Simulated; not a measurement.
# AlAs (triplet): B97M-V, PBE0 over a scan of the distance Al1–As2, cc-pVDZ

Aim: run AlAs (triplet) with these functionals over a scan of the distance Al1–As2, and hold them against the top wave-function level at the same points.

The runs use an electronic-structure code, Gaussian basis; cc-pVDZ, all electrons in the functionals.

To be run: B97M-V, PBE0, at 1.868 Å; 2.111 Å; 2.305 Å; 2.506 Å; 2.870 Å; 3.186 Å; 3.747 Å; 4.277 Å; 5.081 Å; 6.183 Å; 7.707 Å.

2 further runs of the same task are left out: 2 for a known fault of the program. Runs told in other sessions of the task aren't counted.

## (1) The geometry

The geometry derives from a PBE0/def2-TZVP stationary point (not a proven minimum). One bond is set to the value named and the two fragments are kept rigid. No spin-orbit coupling is included. The filled d shell of As may be among the frozen orbitals whatever the setting's name suggests.

2 atoms, charge 0, spin multiplicity 3.

Atoms are counted from 1 here; the program's logs count them from 0.

Bond lengths: Al1–As2 2.305 Å.

Coordinates:

| atom | x (Å) | y (Å) | z (Å) |
| --- | --- | --- | --- |
| Al1 | 0.0000 | 0.0000 | 0.0000 |
| As2 | 0.0000 | 0.0000 | 2.3052 |

No dispersion term is added; B97M-V holds VV10 nonlocal correlation.

The geometry shown and the zero of energy belong to the point 2.305 Å. The yardstick, FCI, and other wave-function levels (R restricted, U unrestricted, valence and pair active spaces) come from earlier runs.

## (2) B97M-V, 1.868 Å

File in.yaml:

```yaml
crystal:
  periodic: [false, false, false]
  atoms:
    - {symbol: Al, position_ang: [0.000000, 0.000000, 0.000000]}
    - {symbol: As, position_ang: [0.000000, 0.000000, 1.868000]}
basis:
  gaussian: {orbitals: cc-pVDZ}
magnetization: {spin_polarized: true, initial_magnetization: 2}
hamiltonian: {xc: {name: B97M-V}}
```

The run is started by

```
dft run in.yaml --threads 1 --pin off --events-out ev --progress --plain --max-ram 2560MiB --backend cpu
```

Output, shortened:

```text
Functional definition: B97M-V
  name "B97M-V"
  cite "Mardirossian & Head-Gordon, J. Chem. Phys. 142, 074111 (2015) doi:10.1063/1.4907719"
  cite "Becke, J. Chem. Phys. 107, 8554 (1997) doi:10.1063/1.475007"
  cite "Vydrov & Van Voorhis, J. Chem. Phys. 133, 244103 (2010) doi:10.1063/1.3521275"
  # Of w^i u^j: cxij and so on, Table III.
[...]
  gx(w, u) = cx00 + cx01*u + cx02*u^2 + (cx10 + cx11*u)*w
  gss(w, u) = css00 + css02*u^2 + css10*w + (css32*w^3 + css42*w^4)*u^2
  gos(w, u) = cos00 + cos01*u + cos03*u^3 + cos10*w + cos32*w^3*u^2
[...]
      + integral(e_c_pw_mod_opposite_spin*gos(b97_w_opposite, b97_u_opposite)) + vv10(b, c)
511 factors; integrals over basis functions are off by at most 9.5e-4 eV
[...]
mean field -67420.50608878 eV, -2477.6578995021 hartree, gradient 7.7e-5 eV, S^2 2.003707; 4 other end points of the search recorded, 0 dependent functions left out
reference -67420.50612662 eV, -2477.6579008930 hartree; 24, 22 occupied and 21, 23 virtual orbitals, 511 factors
Total energy: -67420.50612662 eV, -2477.6579008930 hartree
```

Wall time 9 s (1 thread of AMD EPYC 7R13, shared host).

From the report: ⟨S²⟩ of the determinant 2.004 (pure triplet: 2.00).

## (3) B97M-V, 2.111 Å

in.yaml: that of step 2 with these lines changed.

```diff
@@ -4,3 +4,3 @@
     - {symbol: Al, position_ang: [0.000000, 0.000000, 0.000000]}
-    - {symbol: As, position_ang: [0.000000, 0.000000, 1.868000]}
+    - {symbol: As, position_ang: [0.000000, 0.000000, 2.111000]}
 basis:
```

The command is unchanged.

Output, shortened:

```text
Functional definition: B97M-V
  name "B97M-V"
  cite "Mardirossian & Head-Gordon, J. Chem. Phys. 142, 074111 (2015) doi:10.1063/1.4907719"
  cite "Becke, J. Chem. Phys. 107, 8554 (1997) doi:10.1063/1.475007"
  cite "Vydrov & Van Voorhis, J. Chem. Phys. 133, 244103 (2010) doi:10.1063/1.3521275"
  # Of w^i u^j: cxij and so on, Table III.
[...]
  gx(w, u) = cx00 + cx01*u + cx02*u^2 + (cx10 + cx11*u)*w
  gss(w, u) = css00 + css02*u^2 + css10*w + (css32*w^3 + css42*w^4)*u^2
  gos(w, u) = cos00 + cos01*u + cos03*u^3 + cos10*w + cos32*w^3*u^2
[...]
      + integral(e_c_pw_mod_opposite_spin*gos(b97_w_opposite, b97_u_opposite)) + vv10(b, c)
511 factors; integrals over basis functions are off by at most 8.2e-4 eV
[...]
mean field -67422.34321873 eV, -2477.7254127828 hartree, gradient 2.1e-5 eV, S^2 2.005543; 6 other end points of the search recorded, 0 dependent functions left out
reference -67422.34325701 eV, -2477.7254141894 hartree; 24, 22 occupied and 21, 23 virtual orbitals, 511 factors
Total energy: -67422.34325701 eV, -2477.7254141894 hartree
```

Run time: 8.5 s. Hardware: 1 thread of AMD EPYC 7R13, shared host.

From the report: ⟨S²⟩ of the determinant 2.006 (pure triplet: 2.00).

## (4) B97M-V, 2.305 Å

in.yaml: that of step 3 with these lines changed.

```diff
@@ -4,3 +4,3 @@
     - {symbol: Al, position_ang: [0.000000, 0.000000, 0.000000]}
-    - {symbol: As, position_ang: [0.000000, 0.000000, 2.111000]}
+    - {symbol: As, position_ang: [0.000000, 0.000000, 2.305200]}
 basis:
```

The command is unchanged.

Output, shortened:

```text
Functional definition: B97M-V
  name "B97M-V"
  cite "Mardirossian & Head-Gordon, J. Chem. Phys. 142, 074111 (2015) doi:10.1063/1.4907719"
  cite "Becke, J. Chem. Phys. 107, 8554 (1997) doi:10.1063/1.475007"
  cite "Vydrov & Van Voorhis, J. Chem. Phys. 133, 244103 (2010) doi:10.1063/1.3521275"
  # Of w^i u^j: cxij and so on, Table III.
[...]
  gx(w, u) = cx00 + cx01*u + cx02*u^2 + (cx10 + cx11*u)*w
  gss(w, u) = css00 + css02*u^2 + css10*w + (css32*w^3 + css42*w^4)*u^2
  gos(w, u) = cos00 + cos01*u + cos03*u^3 + cos10*w + cos32*w^3*u^2
[...]
      + integral(e_c_pw_mod_opposite_spin*gos(b97_w_opposite, b97_u_opposite)) + vv10(b, c)
511 factors; integrals over basis functions are off by at most 6.8e-4 eV
[...]
mean field -67422.65738617 eV, -2477.7369582230 hartree, gradient 8.3e-7 eV, S^2 2.011079; 6 other end points of the search recorded, 0 dependent functions left out
reference -67422.65742476 eV, -2477.7369596413 hartree; 24, 22 occupied and 21, 23 virtual orbitals, 511 factors
Total energy: -67422.65742476 eV, -2477.7369596413 hartree
```

It took 10 s on 1 thread of AMD EPYC 7R13, shared host.

From the report: ⟨S²⟩ of the determinant 2.011 (pure triplet: 2.00).

## (5) B97M-V, 2.506 Å

in.yaml: that of step 4 with these lines changed.

```diff
@@ -4,3 +4,3 @@
     - {symbol: Al, position_ang: [0.000000, 0.000000, 0.000000]}
-    - {symbol: As, position_ang: [0.000000, 0.000000, 2.305200]}
+    - {symbol: As, position_ang: [0.000000, 0.000000, 2.506000]}
 basis:
```

Launched as before.

Output, shortened:

```text
Functional definition: B97M-V
  name "B97M-V"
  cite "Mardirossian & Head-Gordon, J. Chem. Phys. 142, 074111 (2015) doi:10.1063/1.4907719"
  cite "Becke, J. Chem. Phys. 107, 8554 (1997) doi:10.1063/1.475007"
  cite "Vydrov & Van Voorhis, J. Chem. Phys. 133, 244103 (2010) doi:10.1063/1.3521275"
  # Of w^i u^j: cxij and so on, Table III.
[...]
  gx(w, u) = cx00 + cx01*u + cx02*u^2 + (cx10 + cx11*u)*w
  gss(w, u) = css00 + css02*u^2 + css10*w + (css32*w^3 + css42*w^4)*u^2
  gos(w, u) = cos00 + cos01*u + cos03*u^3 + cos10*w + cos32*w^3*u^2
[...]
      + integral(e_c_pw_mod_opposite_spin*gos(b97_w_opposite, b97_u_opposite)) + vv10(b, c)
511 factors; integrals over basis functions are off by at most 6.9e-4 eV
[...]
mean field -67422.69889504 eV, -2477.7384836459 hartree, gradient 3.7e-6 eV, S^2 2.006938; 15 other end points of the search recorded, 0 dependent functions left out
reference -67422.69893457 eV, -2477.7384850986 hartree; 24, 22 occupied and 21, 23 virtual orbitals, 511 factors
Total energy: -67422.69893457 eV, -2477.7384850986 hartree
```

Run time: 34 s. Hardware: 1 thread of AMD EPYC 7R13, shared host.

From the report: ⟨S²⟩ of the determinant 2.007 (pure triplet: 2.00).

From 2.305 Å: -1.0 kcal/mol.

## (6) B97M-V, 2.870 Å

in.yaml: that of step 5 with these lines changed.

```diff
@@ -4,3 +4,3 @@
     - {symbol: Al, position_ang: [0.000000, 0.000000, 0.000000]}
-    - {symbol: As, position_ang: [0.000000, 0.000000, 2.506000]}
+    - {symbol: As, position_ang: [0.000000, 0.000000, 2.870000]}
 basis:
```

Same command.

Output, shortened:

```text
Functional definition: B97M-V
  name "B97M-V"
  cite "Mardirossian & Head-Gordon, J. Chem. Phys. 142, 074111 (2015) doi:10.1063/1.4907719"
  cite "Becke, J. Chem. Phys. 107, 8554 (1997) doi:10.1063/1.475007"
  cite "Vydrov & Van Voorhis, J. Chem. Phys. 133, 244103 (2010) doi:10.1063/1.3521275"
  # Of w^i u^j: cxij and so on, Table III.
[...]
  gx(w, u) = cx00 + cx01*u + cx02*u^2 + (cx10 + cx11*u)*w
  gss(w, u) = css00 + css02*u^2 + css10*w + (css32*w^3 + css42*w^4)*u^2
  gos(w, u) = cos00 + cos01*u + cos03*u^3 + cos10*w + cos32*w^3*u^2
[...]
      + integral(e_c_pw_mod_opposite_spin*gos(b97_w_opposite, b97_u_opposite)) + vv10(b, c)
511 factors; integrals over basis functions are off by at most 9.5e-4 eV
[...]
mean field -67422.48012256 eV, -2477.7304439058 hartree, gradient 5.8e-6 eV, S^2 2.010364; 5 other end points of the search recorded, 0 dependent functions left out
reference -67422.48016313 eV, -2477.7304453966 hartree; 24, 22 occupied and 21, 23 virtual orbitals, 511 factors
Total energy: -67422.48016313 eV, -2477.7304453966 hartree
```

Wall time 8 s (1 thread of AMD EPYC 7R13, shared host).

From the report: ⟨S²⟩ of the determinant 2.010 (pure triplet: 2.00).

From 2.305 Å: +4.1 kcal/mol.

## (7) B97M-V, 3.186 Å

in.yaml: that of step 6 with these lines changed.

```diff
@@ -4,3 +4,3 @@
     - {symbol: Al, position_ang: [0.000000, 0.000000, 0.000000]}
-    - {symbol: As, position_ang: [0.000000, 0.000000, 2.870000]}
+    - {symbol: As, position_ang: [0.000000, 0.000000, 3.186000]}
 basis:
```

Same command.

Output, shortened:

```text
Functional definition: B97M-V
  name "B97M-V"
  cite "Mardirossian & Head-Gordon, J. Chem. Phys. 142, 074111 (2015) doi:10.1063/1.4907719"
  cite "Becke, J. Chem. Phys. 107, 8554 (1997) doi:10.1063/1.475007"
  cite "Vydrov & Van Voorhis, J. Chem. Phys. 133, 244103 (2010) doi:10.1063/1.3521275"
  # Of w^i u^j: cxij and so on, Table III.
[...]
  gx(w, u) = cx00 + cx01*u + cx02*u^2 + (cx10 + cx11*u)*w
  gss(w, u) = css00 + css02*u^2 + css10*w + (css32*w^3 + css42*w^4)*u^2
  gos(w, u) = cos00 + cos01*u + cos03*u^3 + cos10*w + cos32*w^3*u^2
[...]
      + integral(e_c_pw_mod_opposite_spin*gos(b97_w_opposite, b97_u_opposite)) + vv10(b, c)
511 factors; integrals over basis functions are off by at most 7.3e-4 eV
[...]
mean field -67422.05940244 eV, -2477.7149827265 hartree, gradient 2.9e-5 eV, S^2 2.023232; 6 other end points of the search recorded, 0 dependent functions left out
reference -67422.05944389 eV, -2477.7149842497 hartree; 24, 22 occupied and 21, 23 virtual orbitals, 511 factors
Total energy: -67422.05944389 eV, -2477.7149842497 hartree
```

It took 7 s on 1 thread of AMD EPYC 7R13, shared host.

From the report: ⟨S²⟩ of the determinant 2.023 (pure triplet: 2.00).

From 2.305 Å: +13.8 kcal/mol.

## (8) B97M-V, 3.747 Å

in.yaml: that of step 7 with these lines changed.

```diff
@@ -4,3 +4,3 @@
     - {symbol: Al, position_ang: [0.000000, 0.000000, 0.000000]}
-    - {symbol: As, position_ang: [0.000000, 0.000000, 3.186000]}
+    - {symbol: As, position_ang: [0.000000, 0.000000, 3.747000]}
 basis:
```

Same command.

Output, shortened:

```text
Functional definition: B97M-V
  name "B97M-V"
  cite "Mardirossian & Head-Gordon, J. Chem. Phys. 142, 074111 (2015) doi:10.1063/1.4907719"
  cite "Becke, J. Chem. Phys. 107, 8554 (1997) doi:10.1063/1.475007"
  cite "Vydrov & Van Voorhis, J. Chem. Phys. 133, 244103 (2010) doi:10.1063/1.3521275"
  # Of w^i u^j: cxij and so on, Table III.
[...]
  gx(w, u) = cx00 + cx01*u + cx02*u^2 + (cx10 + cx11*u)*w
  gss(w, u) = css00 + css02*u^2 + css10*w + (css32*w^3 + css42*w^4)*u^2
  gos(w, u) = cos00 + cos01*u + cos03*u^3 + cos10*w + cos32*w^3*u^2
[...]
      + integral(e_c_pw_mod_opposite_spin*gos(b97_w_opposite, b97_u_opposite)) + vv10(b, c)
511 factors; integrals over basis functions are off by at most 4.9e-4 eV
[...]
mean field -67421.35396821 eV, -2477.6890584966 hartree, gradient 1.3e-5 eV, S^2 2.222339; 8 other end points of the search recorded, 0 dependent functions left out
reference -67421.35401207 eV, -2477.6890601084 hartree; 24, 22 occupied and 21, 23 virtual orbitals, 511 factors
Total energy: -67421.35401207 eV, -2477.6890601084 hartree
```

Run time: 10 s. Hardware: 1 thread of AMD EPYC 7R13, shared host.

From the report: ⟨S²⟩ of the determinant 2.222 (pure triplet: 2.00).

From 2.305 Å: +30.1 kcal/mol.

## (9) B97M-V, 4.277 Å

in.yaml: that of step 8 with these lines changed.

```diff
@@ -4,3 +4,3 @@
     - {symbol: Al, position_ang: [0.000000, 0.000000, 0.000000]}
-    - {symbol: As, position_ang: [0.000000, 0.000000, 3.747000]}
+    - {symbol: As, position_ang: [0.000000, 0.000000, 4.277000]}
 basis:
```

The command is unchanged.

Output, shortened:

```text
Functional definition: B97M-V
  name "B97M-V"
  cite "Mardirossian & Head-Gordon, J. Chem. Phys. 142, 074111 (2015) doi:10.1063/1.4907719"
  cite "Becke, J. Chem. Phys. 107, 8554 (1997) doi:10.1063/1.475007"
  cite "Vydrov & Van Voorhis, J. Chem. Phys. 133, 244103 (2010) doi:10.1063/1.3521275"
  # Of w^i u^j: cxij and so on, Table III.
[...]
  gx(w, u) = cx00 + cx01*u + cx02*u^2 + (cx10 + cx11*u)*w
  gss(w, u) = css00 + css02*u^2 + css10*w + (css32*w^3 + css42*w^4)*u^2
  gos(w, u) = cos00 + cos01*u + cos03*u^3 + cos10*w + cos32*w^3*u^2
[...]
      + integral(e_c_pw_mod_opposite_spin*gos(b97_w_opposite, b97_u_opposite)) + vv10(b, c)
511 factors; integrals over basis functions are off by at most 3.0e-4 eV
[...]
mean field -67420.99525410 eV, -2477.6758759962 hartree, gradient 2.2e-6 eV, S^2 2.559046; 6 other end points of the search recorded, 0 dependent functions left out
reference -67420.99530100 eV, -2477.6758777198 hartree; 24, 22 occupied and 21, 23 virtual orbitals, 511 factors
Total energy: -67420.99530100 eV, -2477.6758777198 hartree
```

Run time: 13 s. Hardware: 1 thread of AMD EPYC 7R13, shared host.

From the report: ⟨S²⟩ of the determinant 2.559 (pure triplet: 2.00). The determinant of B97M-V (⟨S²⟩ 2.56) is far from a pure spin state, so its energy mixes those of several spin states; that is harmless only where they are near-degenerate.

From 2.305 Å: +38.3 kcal/mol.

## (10) B97M-V, 5.081 Å

in.yaml: that of step 9 with these lines changed.

```diff
@@ -4,3 +4,3 @@
     - {symbol: Al, position_ang: [0.000000, 0.000000, 0.000000]}
-    - {symbol: As, position_ang: [0.000000, 0.000000, 4.277000]}
+    - {symbol: As, position_ang: [0.000000, 0.000000, 5.081000]}
 basis:
```

Same command.

Output, shortened:

```text
Functional definition: B97M-V
  name "B97M-V"
  cite "Mardirossian & Head-Gordon, J. Chem. Phys. 142, 074111 (2015) doi:10.1063/1.4907719"
  cite "Becke, J. Chem. Phys. 107, 8554 (1997) doi:10.1063/1.475007"
  cite "Vydrov & Van Voorhis, J. Chem. Phys. 133, 244103 (2010) doi:10.1063/1.3521275"
  # Of w^i u^j: cxij and so on, Table III.
[...]
  gx(w, u) = cx00 + cx01*u + cx02*u^2 + (cx10 + cx11*u)*w
  gss(w, u) = css00 + css02*u^2 + css10*w + (css32*w^3 + css42*w^4)*u^2
  gos(w, u) = cos00 + cos01*u + cos03*u^3 + cos10*w + cos32*w^3*u^2
[...]
      + integral(e_c_pw_mod_opposite_spin*gos(b97_w_opposite, b97_u_opposite)) + vv10(b, c)
511 factors; integrals over basis functions are off by at most 1.8e-4 eV
[...]
mean field -67420.74180263 eV, -2477.6665618267 hartree, gradient 1.3e-6 eV, S^2 2.786865; 8 other end points of the search recorded, 0 dependent functions left out
reference -67420.74185285 eV, -2477.6665636722 hartree; 24, 22 occupied and 21, 23 virtual orbitals, 511 factors
Total energy: -67420.74185285 eV, -2477.6665636722 hartree
```

Wall time 13 s (1 thread of AMD EPYC 7R13, shared host).

From the report: ⟨S²⟩ of the determinant 2.787 (pure triplet: 2.00). The determinant of B97M-V (⟨S²⟩ 2.79) is far from a pure spin state, so its energy mixes those of several spin states; that is harmless only where they are near-degenerate.

From 2.305 Å: +44.2 kcal/mol.

## (11) B97M-V, 6.183 Å

in.yaml: that of step 10 with these lines changed.

```diff
@@ -4,3 +4,3 @@
     - {symbol: Al, position_ang: [0.000000, 0.000000, 0.000000]}
-    - {symbol: As, position_ang: [0.000000, 0.000000, 5.081000]}
+    - {symbol: As, position_ang: [0.000000, 0.000000, 6.183000]}
 basis:
```

Launched as before.

Output, shortened:

```text
Functional definition: B97M-V
  name "B97M-V"
  cite "Mardirossian & Head-Gordon, J. Chem. Phys. 142, 074111 (2015) doi:10.1063/1.4907719"
  cite "Becke, J. Chem. Phys. 107, 8554 (1997) doi:10.1063/1.475007"
  cite "Vydrov & Van Voorhis, J. Chem. Phys. 133, 244103 (2010) doi:10.1063/1.3521275"
  # Of w^i u^j: cxij and so on, Table III.
[...]
  gx(w, u) = cx00 + cx01*u + cx02*u^2 + (cx10 + cx11*u)*w
  gss(w, u) = css00 + css02*u^2 + css10*w + (css32*w^3 + css42*w^4)*u^2
  gos(w, u) = cos00 + cos01*u + cos03*u^3 + cos10*w + cos32*w^3*u^2
[...]
      + integral(e_c_pw_mod_opposite_spin*gos(b97_w_opposite, b97_u_opposite)) + vv10(b, c)
511 factors; integrals over basis functions are off by at most 2.0e-4 eV
[...]
mean field -67420.60748862 eV, -2477.6616258776 hartree, gradient 6.1e-6 eV, S^2 2.899426; 7 other end points of the search recorded, 0 dependent functions left out
reference -67420.60754278 eV, -2477.6616278679 hartree; 24, 22 occupied and 21, 23 virtual orbitals, 511 factors
Total energy: -67420.60754278 eV, -2477.6616278679 hartree
```

It took 12 s on 1 thread of AMD EPYC 7R13, shared host.

From the report: ⟨S²⟩ of the determinant 2.899 (pure triplet: 2.00). The determinant of B97M-V (⟨S²⟩ 2.90) is far from a pure spin state, so its energy mixes those of several spin states; that is harmless only where they are near-degenerate.

From 2.305 Å: +47.3 kcal/mol.

## (12) B97M-V, 7.707 Å

in.yaml: that of step 11 with these lines changed.

```diff
@@ -4,3 +4,3 @@
     - {symbol: Al, position_ang: [0.000000, 0.000000, 0.000000]}
-    - {symbol: As, position_ang: [0.000000, 0.000000, 6.183000]}
+    - {symbol: As, position_ang: [0.000000, 0.000000, 7.707000]}
 basis:
```

Same command.

Output, shortened:

```text
Functional definition: B97M-V
  name "B97M-V"
  cite "Mardirossian & Head-Gordon, J. Chem. Phys. 142, 074111 (2015) doi:10.1063/1.4907719"
  cite "Becke, J. Chem. Phys. 107, 8554 (1997) doi:10.1063/1.475007"
  cite "Vydrov & Van Voorhis, J. Chem. Phys. 133, 244103 (2010) doi:10.1063/1.3521275"
  # Of w^i u^j: cxij and so on, Table III.
[...]
  gx(w, u) = cx00 + cx01*u + cx02*u^2 + (cx10 + cx11*u)*w
  gss(w, u) = css00 + css02*u^2 + css10*w + (css32*w^3 + css42*w^4)*u^2
  gos(w, u) = cos00 + cos01*u + cos03*u^3 + cos10*w + cos32*w^3*u^2
[...]
      + integral(e_c_pw_mod_opposite_spin*gos(b97_w_opposite, b97_u_opposite)) + vv10(b, c)
511 factors; integrals over basis functions are off by at most 8.8e-5 eV
[...]
mean field -67420.55423312 eV, -2477.6596687741 hartree, gradient 9.8e-6 eV, S^2 2.941885; 17 other end points of the search recorded, 0 dependent functions left out
reference -67420.55429321 eV, -2477.6596709823 hartree; 24, 22 occupied and 21, 23 virtual orbitals, 511 factors
Total energy: -67420.55429321 eV, -2477.6596709823 hartree
```

Run time: 80 s. Hardware: 1 thread of AMD EPYC 7R13, shared host.

From the report: ⟨S²⟩ of the determinant 2.942 (pure triplet: 2.00). The determinant of B97M-V (⟨S²⟩ 2.94) is far from a pure spin state, so its energy mixes those of several spin states; that is harmless only where they are near-degenerate.

From 2.305 Å: +48.5 kcal/mol.

## (13) PBE0, 1.868 Å

File in.yaml:

```yaml
crystal:
  periodic: [false, false, false]
  atoms:
    - {symbol: Al, position_ang: [0.000000, 0.000000, 0.000000]}
    - {symbol: As, position_ang: [0.000000, 0.000000, 1.868000]}
basis:
  gaussian: {orbitals: cc-pVDZ}
magnetization: {spin_polarized: true, initial_magnetization: 2}
hamiltonian: {xc: {name: PBE0}}
output: {forces: true, orbitals: {seedname: orbitals}}
```

Launched as before.

Output, shortened:

```text
Functional definition: PBE0
  name "PBE0"
  cite "Adamo & Barone, J. Chem. Phys. 110, 6158 (1999) doi:10.1063/1.478522"
  cite "Perdew, Burke & Ernzerhof, Phys. Rev. Lett. 77, 3865 (1996) doi:10.1103/PhysRevLett.77.3865"
  parent pbe
[...]
511 factors; integrals over basis functions are off by at most 9.5e-4 eV
[...]
mean field -67423.10524517 eV, -2477.7534167378 hartree, gradient 2.5e-5 eV, S^2 2.004333; 1 other end points of the search recorded, 0 dependent functions left out
[...]
reference -67423.10526444 eV, -2477.7534174459 hartree; 24, 22 occupied and 21, 23 virtual orbitals, 511 factors
Total energy: -67423.10526444 eV, -2477.7534174459 hartree
Atom 0 at     0.000000     0.000000     0.000000 Å, force     0.000000    -0.000000   -12.928151 eV/Å
Atom 1 at     0.000000     0.000000     1.868000 Å, force    -0.000000     0.000000    12.928151 eV/Å
Dipole moment:    -0.000000    -0.000000    -0.309531 e Å
```

It took 1.5 s on 1 thread of AMD EPYC 7R13, shared host.

From the report: ⟨S²⟩ of the determinant 2.004 (pure triplet: 2.00).

## (14) PBE0, 2.111 Å

File in.yaml:

```yaml
crystal:
  periodic: [false, false, false]
  atoms:
    - {symbol: Al, position_ang: [0.000000, 0.000000, 0.000000]}
    - {symbol: As, position_ang: [0.000000, 0.000000, 2.111000]}
basis:
  gaussian: {orbitals: cc-pVDZ}
magnetization: {spin_polarized: true, initial_magnetization: 2}
hamiltonian: {xc: {name: PBE0}}
output: {orbitals: {seedname: orbitals}}
```

Same command.

Output:

```text
Functional definition: PBE0
  name "PBE0"
  cite "Adamo & Barone, J. Chem. Phys. 110, 6158 (1999) doi:10.1063/1.478522"
  cite "Perdew, Burke & Ernzerhof, Phys. Rev. Lett. 77, 3865 (1996) doi:10.1103/PhysRevLett.77.3865"
  parent pbe
  parameter a = 0.25
  parameter kappa = 0.804
  parameter beta = 0.06672455060314922
  exchange = (1 - a)*pbe_x(kappa = kappa, mu = beta*pi^2/3) + a*exact_x
  correlation = pbe_c(beta = beta)
511 factors; integrals over basis functions are off by at most 8.2e-4 eV
mean field evaluation 1: about -67424.0654 eV, gradient 9.0e0 eV
mean field evaluation 2: about -67422.0397 eV, gradient 1.7e1 eV
mean field evaluation 4: about -67424.9348 eV, gradient 5.9e-1 eV
mean field evaluation 8: about -67424.9399 eV, gradient 5.2e-3 eV
mean field evaluation 16: about -67424.9399 eV, gradient 1.4e-5 eV
mean field -67424.93990968 eV, -2477.8208394151 hartree, gradient 9.2e-6 eV, S^2 2.007138; 1 other end points of the search recorded, 0 dependent functions left out
reference -67424.93992921 eV, -2477.8208401327 hartree; 24, 22 occupied and 21, 23 virtual orbitals, 511 factors
Total energy: -67424.93992921 eV, -2477.8208401327 hartree
```

Wall time 1.5 s (1 thread of AMD EPYC 7R13, shared host).

From the report: ⟨S²⟩ of the determinant 2.007 (pure triplet: 2.00).

(Continued in part 2 of 2.)
